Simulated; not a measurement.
Working through a scan of the Hubbard U of BaTiO₃, space group Amm2

Computed with the Python package of the program (0.2.0).

Notebook, run cell by cell (the value of a cell's last expression is shown):

```python
import dft
import numpy as np
from pymatgen.core import Lattice, Structure
from pymatgen.io.ase import AseAtomsAdaptor
from tabulate import tabulate

KMESH = (6, 6, 6)
SMEARING = "fixed"
```

```python
def count_gap(report):
    # lowest empty less highest filled band, counting bands; zero where they overlap
    return max(report.get("gap_by_band_count_ev") or 0.0, 0.0)
```

```python
pmg_structure = Structure(
    Lattice([[3.9855, 0.0, 0.0], [0.0, 2.8369, 2.84515], [0.0, -2.8369, 2.84515]]),
    ["Ba", "Ti", "O", "O", "O"],
    [
        [0.0, 0.0, 0.0],
        [0.5, 0.5124, 0.5124],
        [0.0, 0.4874, 0.4874],
        [0.5, 0.50524, 0.99184],
        [0.5, 0.99184, 0.50524],
    ],
)
cell = dft.Crystal.from_ase(AseAtomsAdaptor.get_atoms(pmg_structure))

len(cell.resolved().sites)
```

    5

```python
calculation = (
    cell.calculation()
    .functional(dft.Functional.LDA)
    .basis(17 * dft.Ha)
    .kpoints(*KMESH, center="gamma")
    .occupations(SMEARING)  # whole-number filling, right only where there is a gap
    .band_table()
)
rows = []
for u in [0.0, 2.0, 4.0, 6.0]:
    rep = calculation.hubbard("Ti", "d", u_eff=u).run(threads=1, pin="off").report
    shell = rep["hubbard"]["n_scf"]
    rows.append((u, count_gap(rep), sum(shell) / len(shell), rep["n_iterations"]))
print(tabulate(rows, headers=["U_eff eV", "gap by band count eV", "Ti d occupation (projector)", "iterations"], floatfmt=".4f", tablefmt="pipe"))
print("eigenvalues of the first occupation matrix at the last U, by spin:")
for channel in rep["hubbard"]["n_eig"][0]:
    print("  ", " ".join(f"{n:.3f}" for n in channel))
```

    |   U_eff eV |   gap by band count eV |   Ti d occupation (projector) |   iterations |
    |-----------:|-----------------------:|------------------------------:|-------------:|
    |     0.0000 |                 1.8253 |                        2.3995 |            9 |
    |     2.0000 |                 2.0203 |                        2.3151 |            9 |
    |     4.0000 |                 2.2499 |                        2.2255 |            9 |
    |     6.0000 |                 2.5242 |                        2.1307 |            9 |
    eigenvalues of the first occupation matrix at the last U, by spin:
       0.163 0.163 0.164 0.287 0.288

From U = 0 to 6 eV the gap on the mesh goes from 1.83 eV to 2.52 eV.

No spin polarisation was allowed. Semilocal gaps usually lie well under measured ones. With fixed filling the reported Fermi level is the top filled level among the k-points of the SCF. The starting cell is as deposited in a crystallographic database; the results hold for this polymorph, which needn't be the stable one. Gaps and levels are Kohn-Sham values on a finite set of k-points, without spin-orbit coupling. Shell occupations and the effect of U depend on the projectors; a run with no .spin step is spin-unpolarised, and each U may end in a state that isn't the lowest. It ran for 37 s on 1 thread of Intel(R) Xeon(R) Processor @ 2.30GHz, on a shared host, peak memory 0.64 GiB.
